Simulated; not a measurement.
# CF3GeN: single points with varied inputs

How do the results and run time of CF3GeN respond when the settings are drawn wide?

Program: an electronic-structure code, Gaussian basis. Level of theory: the settings change from run to run. These are calculated values, not measurements.

## 1. The molecule

The structure was relaxed beforehand with PBE0-D4 in a triple-zeta def2 set.

SMILES `N#[C][Ge]([F])([F])[F]`, 6 atoms, charge 0, spin multiplicity 1.

Atoms are counted from 1 here; the program's logs count them from 0.

Bond lengths: N1–C2 1.150 Å, C2–Ge3 1.891 Å, Ge3–F4 1.695 Å, Ge3–F5 1.695 Å, Ge3–F6 1.695 Å. Angles: N1–C2–Ge3 180.0°, C2–Ge3–F4 110.4°, C2–Ge3–F5 110.4°, C2–Ge3–F6 110.4°, F4–Ge3–F5 108.5°, F4–Ge3–F6 108.5°, F5–Ge3–F6 108.5°.

Geometry (Å):

```xyz
6
CF3GeN
N     2.1935   -0.7587    0.9843
C     1.1940   -0.4167    0.5308
Ge   -0.4502    0.1458   -0.2151
F    -1.4720   -1.1832   -0.4662
F    -0.1930    0.9144   -1.7038
F    -1.2303    1.2344    0.8238
```

## 2. HSE06/def2-mTZVPP

This run has atoms shaken by 0.03 Å, density fitting with cc-pVTZ-jkfit, D3(BJ) with three-body dispersion.

File in.yaml:

```yaml
crystal:
  periodic: [false, false, false]
  atoms:
    - {symbol: N, position_ang: [2.221877, -0.764594, 1.004514]}
    - {symbol: C, position_ang: [1.210261, -0.376317, 0.474826]}
    - {symbol: Ge, position_ang: [-0.463636, 0.128766, -0.210831]}
    - {symbol: F, position_ang: [-1.506558, -1.234049, -0.483682]}
    - {symbol: F, position_ang: [-0.172691, 0.916969, -1.705633]}
    - {symbol: F, position_ang: [-1.215036, 1.217809, 0.797959]}
basis:
  gaussian: {orbitals: def2-mTZVPP, fitting: {mean_field: cc-pVTZ-jkfit}}
hamiltonian: {xc: {name: HSE06}, dispersion: d3bjatm}
output: {forces: true}
```

The run is started by

```bash
> dft run in.yaml --threads 4 --pin off --events-out ev --progress --plain --max-ram 10444MiB
```

Standard output (excerpt; [...] marks lines left out):

```text
Functional definition: HSE06
  name "HSE06"
  cite "Heyd, Scuseria & Ernzerhof, J. Chem. Phys. 118, 8207 (2003) doi:10.1063/1.1564060"
  cite "Krukau, Vydrov, Izmaylov & Scuseria, J. Chem. Phys. 125, 224106 (2006) doi:10.1063/1.2404663"
  cite "Heyd & Scuseria, J. Chem. Phys. 120, 7274 (2004) doi:10.1063/1.1668634"
  cite "Ernzerhof & Perdew, J. Chem. Phys. 109, 3313 (1998) doi:10.1063/1.476928"
  cite "Perdew, Burke & Ernzerhof, Phys. Rev. Lett. 77, 3865 (1996) doi:10.1103/PhysRevLett.77.3865"
  parent pbe
[...]
  # The whole range is PBE's own exchange, as in plane waves. The composition of these papers is wPBEh.
[...]
602 factors; integrals over basis functions are off by at most 2.4e-1 eV
602 factors; integrals over basis functions are off by at most 1.8e-7 eV
[...]
mean field -67183.83375265 eV, -2468.9603515717 hartree, gradient 4.6e-5 eV, S^2 0.000000; 0 other end points of the search recorded, 0 dependent functions left out
[...]
reference -67183.83377949 eV, -2468.9603525582 hartree; 36, 36 occupied and 115, 115 virtual orbitals, 602 factors
Total energy: -67183.91149303 eV, -2468.9632084779 hartree
Atom 0 at     2.221877    -0.764594     1.004514 Å, force    -4.808255     1.918180    -2.607695 eV/Å
Atom 1 at     1.210261    -0.376317     0.474826 Å, force     5.085441    -2.204705     2.899484 eV/Å
Atom 2 at    -0.463636     0.128766    -0.210831 Å, force    -0.095097    -1.132144    -1.576812 eV/Å
Atom 3 at    -1.506558    -1.234049    -0.483682 Å, force     0.677655     0.871302     0.219985 eV/Å
Atom 4 at    -0.172691     0.916969    -1.705633 Å, force    -0.195921    -0.206075     0.250150 eV/Å
Atom 5 at    -1.215036     1.217809     0.797959 Å, force    -0.663824     0.753441     0.814888 eV/Å
Dipole moment:    -0.157187     0.056786    -0.009486 e Å
```

Wall time 1.1 s (4 threads of Intel Xeon Platinum 8559C, shared host).

Largest force 6.255 eV/Å, dipole 0.80 D.

## 3. r2SCANh/cc-pVDZ

This run has charge -1, multiplicity 2.

File in.yaml:

```yaml
crystal:
  periodic: [false, false, false]
  atoms:
    - {symbol: N, position_ang: [2.193470, -0.758660, 0.984262]}
    - {symbol: C, position_ang: [1.194033, -0.416713, 0.530831]}
    - {symbol: Ge, position_ang: [-0.450240, 0.145766, -0.215143]}
    - {symbol: F, position_ang: [-1.471954, -1.183167, -0.466178]}
    - {symbol: F, position_ang: [-0.193032, 0.914385, -1.703784]}
    - {symbol: F, position_ang: [-1.230278, 1.234388, 0.823812]}
basis:
  gaussian: {orbitals: cc-pVDZ}
total_charge: -1
magnetization: {spin_polarized: true, initial_magnetization: 1}
hamiltonian: {xc: {name: r2SCANh}}
output: {forces: true}
```

Launched as before.

Standard output (excerpt; [...] marks lines left out):

```text
Functional definition: r2SCANh
  name "r2SCANh"
  cite "Bursch, Neugebauer, Ehlert & Grimme, J. Chem. Phys. 156, 134105 (2022) doi:10.1063/5.0086040"
  cite "Furness, Kaplan, Ning, Perdew & Sun, J. Phys. Chem. Lett. 11, 8208 (2020) doi:10.1021/acs.jpclett.0c02405"
  cite "Furness, Kaplan, Ning, Perdew & Sun, J. Phys. Chem. Lett. 11, 9248 (2020) doi:10.1021/acs.jpclett.0c03077"
  parent r2scan
[...]
986 factors; integrals over basis functions are off by at most 7.1e-4 eV
[...]
mean field -67190.71731051 eV, -2469.2133176571 hartree, gradient 1.6e-9 eV, S^2 0.755005; 6 other end points of the search recorded, 0 dependent functions left out
[...]
reference -67190.71731996 eV, -2469.2133180045 hartree; 37, 36 occupied and 60, 61 virtual orbitals, 986 factors
Total energy: -67190.71731996 eV, -2469.2133180045 hartree
Atom 0 at     2.193470    -0.758660     0.984262 Å, force     6.083191    -2.042521     2.754952 eV/Å
Atom 1 at     1.194033    -0.416713     0.530831 Å, force    -7.294246     2.259788    -3.279439 eV/Å
Atom 2 at    -0.450240     0.145766    -0.215143 Å, force     5.249481    -2.930672     2.525265 eV/Å
Atom 3 at    -1.471954    -1.183167    -0.466178 Å, force    -1.624214    -1.198342    -0.514815 eV/Å
Atom 4 at    -0.193032     0.914385    -1.703784 Å, force    -0.685167     1.794850    -2.014854 eV/Å
Atom 5 at    -1.230278     1.234388     0.823812 Å, force    -1.729045     2.116897     0.528892 eV/Å
Dipole moment:    -0.985501     0.381150    -0.452675 e Å
```

Wall time 36 s (4 threads of Intel Xeon Platinum 8559C, shared host); peak memory 0.47 GiB.

Largest force 8.311 eV/Å, ⟨S²⟩ 0.755.

## 4. wB97X/aug-cc-pVDZ

Options: multiplicity 3, the search for lower states set to full.

in.yaml: that of step 3 with these lines changed.

```diff
@@ -10,6 +10,6 @@
 basis:
-  gaussian: {orbitals: cc-pVDZ}
-total_charge: -1
-magnetization: {spin_polarized: true, initial_magnetization: 1}
-hamiltonian: {xc: {name: r2SCANh}}
+  gaussian: {orbitals: aug-cc-pVDZ}
+magnetization: {spin_polarized: true, initial_magnetization: 2}
+hamiltonian: {xc: {name: wB97X}}
+scf: {lower_state_search: full}
 output: {forces: true}
```

Launched as before.

Standard output (excerpt; [...] marks lines left out):

```text
Functional definition: wB97X
  name "wB97X"
  cite "Chai & Head-Gordon, J. Chem. Phys. 128, 084106 (2008) doi:10.1063/1.2834918"
  cite "Becke, J. Chem. Phys. 107, 8554 (1997) doi:10.1063/1.475007"
[...]
  # The coefficients of nought are those of the uniform gas.
[...]
      + exact_x_lr(omega)
[...]
      + integral(e_c_pw_opposite_spin*poly(b97_u_opposite, 1, cos1, cos2, cos3, cos4))
1509 factors; integrals over basis functions are off by at most 4.8e-4 eV
455 factors; integrals over basis functions are off by at most 1.2e-5 eV
[...]
mean field -67190.99952001 eV, -2469.2236886652 hartree, gradient 1.6e-10 eV, S^2 2.005860; 18 other end points of the search recorded, 0 dependent functions left out
[...]
reference -67190.99947514 eV, -2469.2236870161 hartree; 37, 35 occupied and 114, 116 virtual orbitals, 1509 factors
WARN: the results are in doubt because the forces break the atoms' symmetry
Total energy: -67190.99947514 eV, -2469.2236870161 hartree
Atom 0 at     2.193470    -0.758660     0.984262 Å, force    13.767559    -4.689028     6.206520 eV/Å
Atom 1 at     1.194033    -0.416713     0.530831 Å, force   -14.272220     4.794347    -6.310821 eV/Å
Atom 2 at    -0.450240     0.145766    -0.215143 Å, force     1.503977    -0.639888     0.914071 eV/Å
Atom 3 at    -1.471954    -1.183167    -0.466178 Å, force    -0.525707    -0.682772    -0.280516 eV/Å
Atom 4 at    -0.193032     0.914385    -1.703784 Å, force    -0.083435     0.531237    -0.977580 eV/Å
Atom 5 at    -1.230278     1.234388     0.823812 Å, force    -0.390174     0.686104     0.448326 eV/Å
Dipole moment:     0.089380    -0.027789     0.035458 e Å
In doubt: the forces break the atoms' symmetry
```

It took 2.8 min on 4 threads of Intel Xeon Platinum 8559C, shared host; peak memory 1.2 GiB.

Largest force 16.325 eV/Å, dipole 0.48 D, ⟨S²⟩ 2.006. The log holds a warning on this run.

## 5. PBE0/def2-TZVPD

Options: finite nuclei, a point charge of 2.00 e beside it, high accuracy.

in.yaml: that of step 4 with these lines changed.

```diff
@@ -10,6 +10,5 @@
 basis:
-  gaussian: {orbitals: aug-cc-pVDZ}
-magnetization: {spin_polarized: true, initial_magnetization: 2}
-hamiltonian: {xc: {name: wB97X}}
-scf: {lower_state_search: full}
+  gaussian: {orbitals: def2-TZVPD, nuclear_model: gaussian, point_charges: [{charge: 2.00, position_ang: [5.308, 0.285, 0.414]}]}
+hamiltonian: {xc: {name: PBE0}}
+accuracy: high
 output: {forces: true}
```

Launched as before.

Standard output (excerpt; [...] marks lines left out):

```text
Functional definition: PBE0
  name "PBE0"
  cite "Adamo & Barone, J. Chem. Phys. 110, 6158 (1999) doi:10.1063/1.478522"
  cite "Perdew, Burke & Ernzerhof, Phys. Rev. Lett. 77, 3865 (1996) doi:10.1103/PhysRevLett.77.3865"
  parent pbe
[...]
3811 factors; integrals over basis functions are off by at most 6.4e-9 eV
[...]
mean field -67185.84033465 eV, -2469.0340921001 hartree, gradient 2.9e-8 eV, S^2 0.000000; 0 other end points of the search recorded, 0 dependent functions left out
[...]
reference -67185.84033861 eV, -2469.0340922456 hartree; 36, 36 occupied and 212, 212 virtual orbitals, 3811 factors
Total energy: -67185.84033861 eV, -2469.0340922456 hartree
Atom 0 at     2.193470    -0.758660     0.984262 Å, force     1.206599     0.683435    -0.484703 eV/Å
Atom 1 at     1.194033    -0.416713     0.530831 Å, force     0.853839    -0.385114     0.472105 eV/Å
Atom 2 at    -0.450240     0.145766    -0.215143 Å, force    -2.582618     0.343594    -0.641361 eV/Å
Atom 3 at    -1.471954    -1.183167    -0.466178 Å, force     0.563497     0.189354     0.148141 eV/Å
Atom 4 at    -0.193032     0.914385    -1.703784 Å, force     0.445259    -0.135729     0.276270 eV/Å
Atom 5 at    -1.230278     1.234388     0.823812 Å, force     0.527318    -0.231653    -0.069358 eV/Å
Dipole moment:    -0.881998     0.045541    -0.158419 e Å
```

It took 12 s on 4 threads of Intel Xeon Platinum 8559C, shared host; peak memory 1.7 GiB.

Largest force 2.683 eV/Å, dipole 4.31 D.

## 6. PBE/cc-pVTZ-DK

Set apart from the defaults: atoms shaken by 0.08 Å.

File in.yaml:

```yaml
crystal:
  periodic: [false, false, false]
  atoms:
    - {symbol: N, position_ang: [2.111442, -0.781273, 1.006371]}
    - {symbol: C, position_ang: [1.111780, -0.500730, 0.590577]}
    - {symbol: Ge, position_ang: [-0.378267, 0.120724, -0.168062]}
    - {symbol: F, position_ang: [-1.617495, -1.219109, -0.527433]}
    - {symbol: F, position_ang: [-0.272872, 0.970149, -1.602556]}
    - {symbol: F, position_ang: [-1.227816, 1.207838, 0.877730]}
basis:
  gaussian: {orbitals: cc-pVTZ-DK}
hamiltonian: {xc: {name: PBE}}
output: {forces: true}
```

Launched as before.

Standard output (excerpt; [...] marks lines left out):

```text
Functional definition: PBE
  name "PBE"
  cite "Perdew, Burke & Ernzerhof, Phys. Rev. Lett. 77, 3865 (1996) doi:10.1103/PhysRevLett.77.3865"
  parent pbe
[...]
1154 factors; their error is unknown
[...]
mean field -67785.00278277 eV, -2491.0529059415 hartree, gradient 4.4e-5 eV, S^2 0.000000; 0 other end points of the search recorded, 0 dependent functions left out
[...]
reference -67785.00281823 eV, -2491.0529072447 hartree; 36, 36 occupied and 157, 157 virtual orbitals, 1154 factors
Total energy: -67785.00281823 eV, -2491.0529072447 hartree
Relativity: scalar
Atom 0 at     2.111442    -0.781273     1.006371 Å, force     5.203773    -1.570751     2.260161 eV/Å
Atom 1 at     1.111780    -0.500730     0.590577 Å, force    -2.955002     0.725709    -1.351023 eV/Å
Atom 2 at    -0.378267     0.120724    -0.168062 Å, force    -5.077953    -1.338707    -0.183838 eV/Å
Atom 3 at    -1.617495    -1.219109    -0.527433 Å, force     2.013636     1.797317     0.580930 eV/Å
Atom 4 at    -0.272872     0.970149    -1.602556 Å, force     0.504014     0.624560    -1.314217 eV/Å
Atom 5 at    -1.227816     1.207838     0.877730 Å, force     0.311532    -0.238128     0.007987 eV/Å
Dipole moment:     0.182757     0.057449    -0.021531 e Å
```

Run time: 1.2 s. Hardware: 4 threads of Intel Xeon Platinum 8559C, shared host.

Largest force 5.887 eV/Å, dipole 0.93 D.

## 7. wB97X-V/aug-cc-pVDZ

Set apart from the defaults: a grid of angular degree 23, the search for lower states set to full.

File in.yaml:

```yaml
crystal:
  periodic: [false, false, false]
  atoms:
    - {symbol: N, position_ang: [2.193470, -0.758660, 0.984262]}
    - {symbol: C, position_ang: [1.194033, -0.416713, 0.530831]}
    - {symbol: Ge, position_ang: [-0.450240, 0.145766, -0.215143]}
    - {symbol: F, position_ang: [-1.471954, -1.183167, -0.466178]}
    - {symbol: F, position_ang: [-0.193032, 0.914385, -1.703784]}
    - {symbol: F, position_ang: [-1.230278, 1.234388, 0.823812]}
basis:
  gaussian: {orbitals: aug-cc-pVDZ, final_grid: {core_spheres: 8, valence_spheres: 7, degree: 23}}
hamiltonian: {xc: {name: wB97X-V}}
scf: {lower_state_search: full}
output: {forces: true}
```

Launched as before.

Standard output (excerpt; [...] marks lines left out):

```text
Functional definition: wB97X-V
  name "wB97X-V"
  cite "Mardirossian & Head-Gordon, Phys. Chem. Chem. Phys. 16, 9904 (2014) doi:10.1039/C3CP54374A"
  cite "Becke, J. Chem. Phys. 107, 8554 (1997) doi:10.1063/1.475007"
  cite "Vydrov & Van Voorhis, J. Chem. Phys. 133, 244103 (2010) doi:10.1063/1.3521275"
[...]
      + integral(e_c_pw_opposite_spin*poly(b97_u_opposite, cos0, cos1)) + vv10(b, c)
1509 factors; integrals over basis functions are off by at most 4.8e-4 eV
455 factors; integrals over basis functions are off by at most 1.2e-5 eV
[...]
mean field -67189.88079890 eV, -2469.1825764226 hartree, gradient 1.8e-5 eV, S^2 0.000000; 0 other end points of the search recorded, 0 dependent functions left out
[...]
reference -67189.88079607 eV, -2469.1825763186 hartree; 36, 36 occupied and 115, 115 virtual orbitals, 1509 factors
Total energy: -67189.88079607 eV, -2469.1825763186 hartree
Atom 0 at     2.193470    -0.758660     0.984262 Å, force     1.033830    -0.351332     0.468733 eV/Å
Atom 1 at     1.194033    -0.416713     0.530831 Å, force    -0.908527     0.311862    -0.412315 eV/Å
Atom 2 at    -0.450240     0.145766    -0.215143 Å, force     0.499246    -0.174795     0.227006 eV/Å
Atom 3 at    -1.471954    -1.183167    -0.466178 Å, force    -0.418316    -0.542483    -0.102984 eV/Å
Atom 4 at    -0.193032     0.914385    -1.703784 Å, force     0.108302     0.313149    -0.605409 eV/Å
Atom 5 at    -1.230278     1.234388     0.823812 Å, force    -0.314536     0.443598     0.424970 eV/Å
Dipole moment:    -0.144324     0.049403    -0.065481 e Å
```

Run time: 2.9 s. Hardware: 4 threads of Intel Xeon Platinum 8559C, shared host; peak memory 0.55 GiB.

Largest force 1.188 eV/Å, dipole 0.80 D.

## 8. BLYP/aug-pcseg-2

Set apart from the defaults: charge +1, multiplicity 2, density fitting with def2-universal-jkfit, the search for lower states set to full.

in.yaml: that of step 7 with these lines changed.

```diff
@@ -10,5 +10,6 @@
 basis:
-  gaussian: {orbitals: aug-cc-pVDZ, final_grid: {core_spheres: 8, valence_spheres: 7, degree: 23}}
-hamiltonian: {xc: {name: wB97X-V}}
+  gaussian: {orbitals: aug-pcseg-2, fitting: {mean_field: def2-universal-jkfit}}
+total_charge: 1
+magnetization: {spin_polarized: true, initial_magnetization: 1}
+hamiltonian: {xc: {name: BLYP}}
 scf: {lower_state_search: full}
-output: {forces: true}
```

Same command.

Standard output (excerpt; [...] marks lines left out):

```text
Functional definition: BLYP
  name "BLYP"
  cite "Becke, Phys. Rev. A 38, 3098 (1988) doi:10.1103/PhysRevA.38.3098"
  cite "Lee, Yang & Parr, Phys. Rev. B 37, 785 (1988) doi:10.1103/PhysRevB.37.785"
[...]
649 factors; integrals over basis functions are off by at most 7.6e-1 eV
[...]
mean field -67191.74288808 eV, -2469.2510069377 hartree, gradient 3.6e-6 eV, S^2 0.754683; 14 other end points of the search recorded, 0 dependent functions left out
reference -67191.74327217 eV, -2469.2510210528 hartree; 36, 35 occupied and 253, 254 virtual orbitals, 649 factors
Total energy: -67191.74327217 eV, -2469.2510210528 hartree
```

It took 48 s on 4 threads of Intel Xeon Platinum 8559C, shared host; peak memory 0.88 GiB.

⟨S²⟩ 0.755.

## 9. PBE0-DH/6-31G*

Options: charge -1, multiplicity 2, a grid of angular degree 11, high accuracy.

in.yaml: that of step 8 with these lines changed.

```diff
@@ -10,6 +10,6 @@
 basis:
-  gaussian: {orbitals: aug-pcseg-2, fitting: {mean_field: def2-universal-jkfit}}
-total_charge: 1
+  gaussian: {orbitals: "6-31G*", final_grid: {core_spheres: 5, valence_spheres: 4, degree: 11}}
+total_charge: -1
 magnetization: {spin_polarized: true, initial_magnetization: 1}
-hamiltonian: {xc: {name: BLYP}}
-scf: {lower_state_search: full}
+hamiltonian: {xc: {name: PBE0-DH}}
+accuracy: high
```

The command is unchanged.

Standard output (excerpt; [...] marks lines left out):

```text
Functional definition: PBE0-DH
  name "PBE0-DH"
  cite "Brémond & Adamo, J. Chem. Phys. 135, 024106 (2011) doi:10.1063/1.3604569"
  cite "Perdew, Burke & Ernzerhof, Phys. Rev. Lett. 77, 3865 (1996) doi:10.1103/PhysRevLett.77.3865"
[...]
2170 factors; integrals over basis functions are off by at most 5.9e-9 eV
[...]
mean field -67163.06638548 eV, -2468.1971649047 hartree, gradient 2.0e-8 eV, S^2 0.758394; 11 other end points of the search recorded, 0 dependent functions left out
14 core orbitals not correlated: weight in the atoms' cores, before any rotation towards them, 1.000 or more for the frozen orbitals, at most 0.000 for the correlated occupied ones
reference -67163.06638756 eV, -2468.1971649812 hartree; 23, 22 occupied and 73, 74 virtual orbitals, 2170 factors
second order -35.17168139 eV of doubles, -0.00000000 eV of singles
Total energy: -67167.46284773 eV, -2468.3587319126 hartree
```

It took 19 s on 4 threads of Intel Xeon Platinum 8559C, shared host; peak memory 0.7 GiB.

⟨S²⟩ 0.758.

## 10. rPW86-PBE/cc-pVDZ

Set apart from the defaults: charge +1, multiplicity 2, atoms shaken by 0.03 Å, D4 dispersion, the search for lower states set to full.

File in.yaml:

```yaml
crystal:
  periodic: [false, false, false]
  atoms:
    - {symbol: N, position_ang: [2.220079, -0.761015, 1.020016]}
    - {symbol: C, position_ang: [1.193773, -0.401258, 0.551646]}
    - {symbol: Ge, position_ang: [-0.430112, 0.107786, -0.218985]}
    - {symbol: F, position_ang: [-1.459229, -1.140312, -0.460534]}
    - {symbol: F, position_ang: [-0.195773, 0.915210, -1.717261]}
    - {symbol: F, position_ang: [-1.263905, 1.224756, 0.822632]}
basis:
  gaussian: {orbitals: cc-pVDZ}
total_charge: 1
magnetization: {spin_polarized: true, initial_magnetization: 1}
hamiltonian: {xc: {name: rPW86-PBE}, dispersion: d4}
scf: {lower_state_search: full}
```

The command is unchanged.

Standard output (excerpt; [...] marks lines left out):

```text
Functional definition: rPW86-PBE
  name "rPW86-PBE"
  cite "Murray, Lee & Langreth, J. Chem. Theory Comput. 5, 2754 (2009) doi:10.1021/ct900365q"
  cite "Perdew, Burke & Ernzerhof, Phys. Rev. Lett. 77, 3865 (1996) doi:10.1103/PhysRevLett.77.3865"
  parent pbe
[...]
1161 factors; their error is unknown
[...]
mean field -67223.88486914 eV, -2470.4322029551 hartree, gradient 4.6e-6 eV, S^2 0.754577; 19 other end points of the search recorded, 0 dependent functions left out
reference -67223.88494706 eV, -2470.4322058187 hartree; 36, 35 occupied and 61, 62 virtual orbitals, 1161 factors
Total energy: -67224.02105405 eV, -2470.4372076582 hartree
```

Run time: 28 s. Hardware: 4 threads of Intel Xeon Platinum 8559C, shared host.

⟨S²⟩ 0.755.

## 11. The runs in one table

| level | charge | multiplicity | geometry | functions | energy (eV) | time |
| --- | --- | --- | --- | --- | --- | --- |
| HSE06/def2-mTZVPP | 0 | 1 | shaken | 151 | -67183.911 | 1.1 s |
| r2SCANh/cc-pVDZ | -1 | 2 | relaxed | 97 | -67190.717 | 36 s |
| wB97X/aug-cc-pVDZ | 0 | 3 | relaxed | 151 | -67190.999 | 2.8 min |
| PBE0/def2-TZVPD | 0 | 1 | relaxed, point charge | 248 | -67185.840 | 12 s |
| PBE/cc-pVTZ-DK | 0 | 1 | shaken | 193 | -67785.003 | 1.2 s |
| wB97X-V/aug-cc-pVDZ | 0 | 1 | relaxed | 151 | -67189.881 | 2.9 s |
| BLYP/aug-pcseg-2 | 1 | 2 | relaxed | 289 | -67191.743 | 48 s |
| PBE0-DH/6-31G* | -1 | 2 | relaxed | 110 | -67167.463 | 19 s |
| rPW86-PBE/cc-pVDZ | 1 | 2 | shaken | 97 | -67224.021 | 28 s |

## 12. What came out

```
quantity                       value
    runs                           9
quickest    HSE06/def2-mTZVPP, 1.1 s
 slowest  wB97X/aug-cc-pVDZ, 2.8 min
```

In words: The runs differ in state or geometry as well as level, so their energies can't be set against each other. Run time spans a factor of 147, from HSE06/def2-mTZVPP to wB97X/aug-cc-pVDZ. The jobs differ in tasks and options as well as level. At the PBE0-D4/def2-TZVP geometry and in the same state, the sound runs without point charges leave forces up to 1.19 eV/Å (wB97X-V/aug-cc-pVDZ), against 6.3 eV/Å where the atoms were moved.
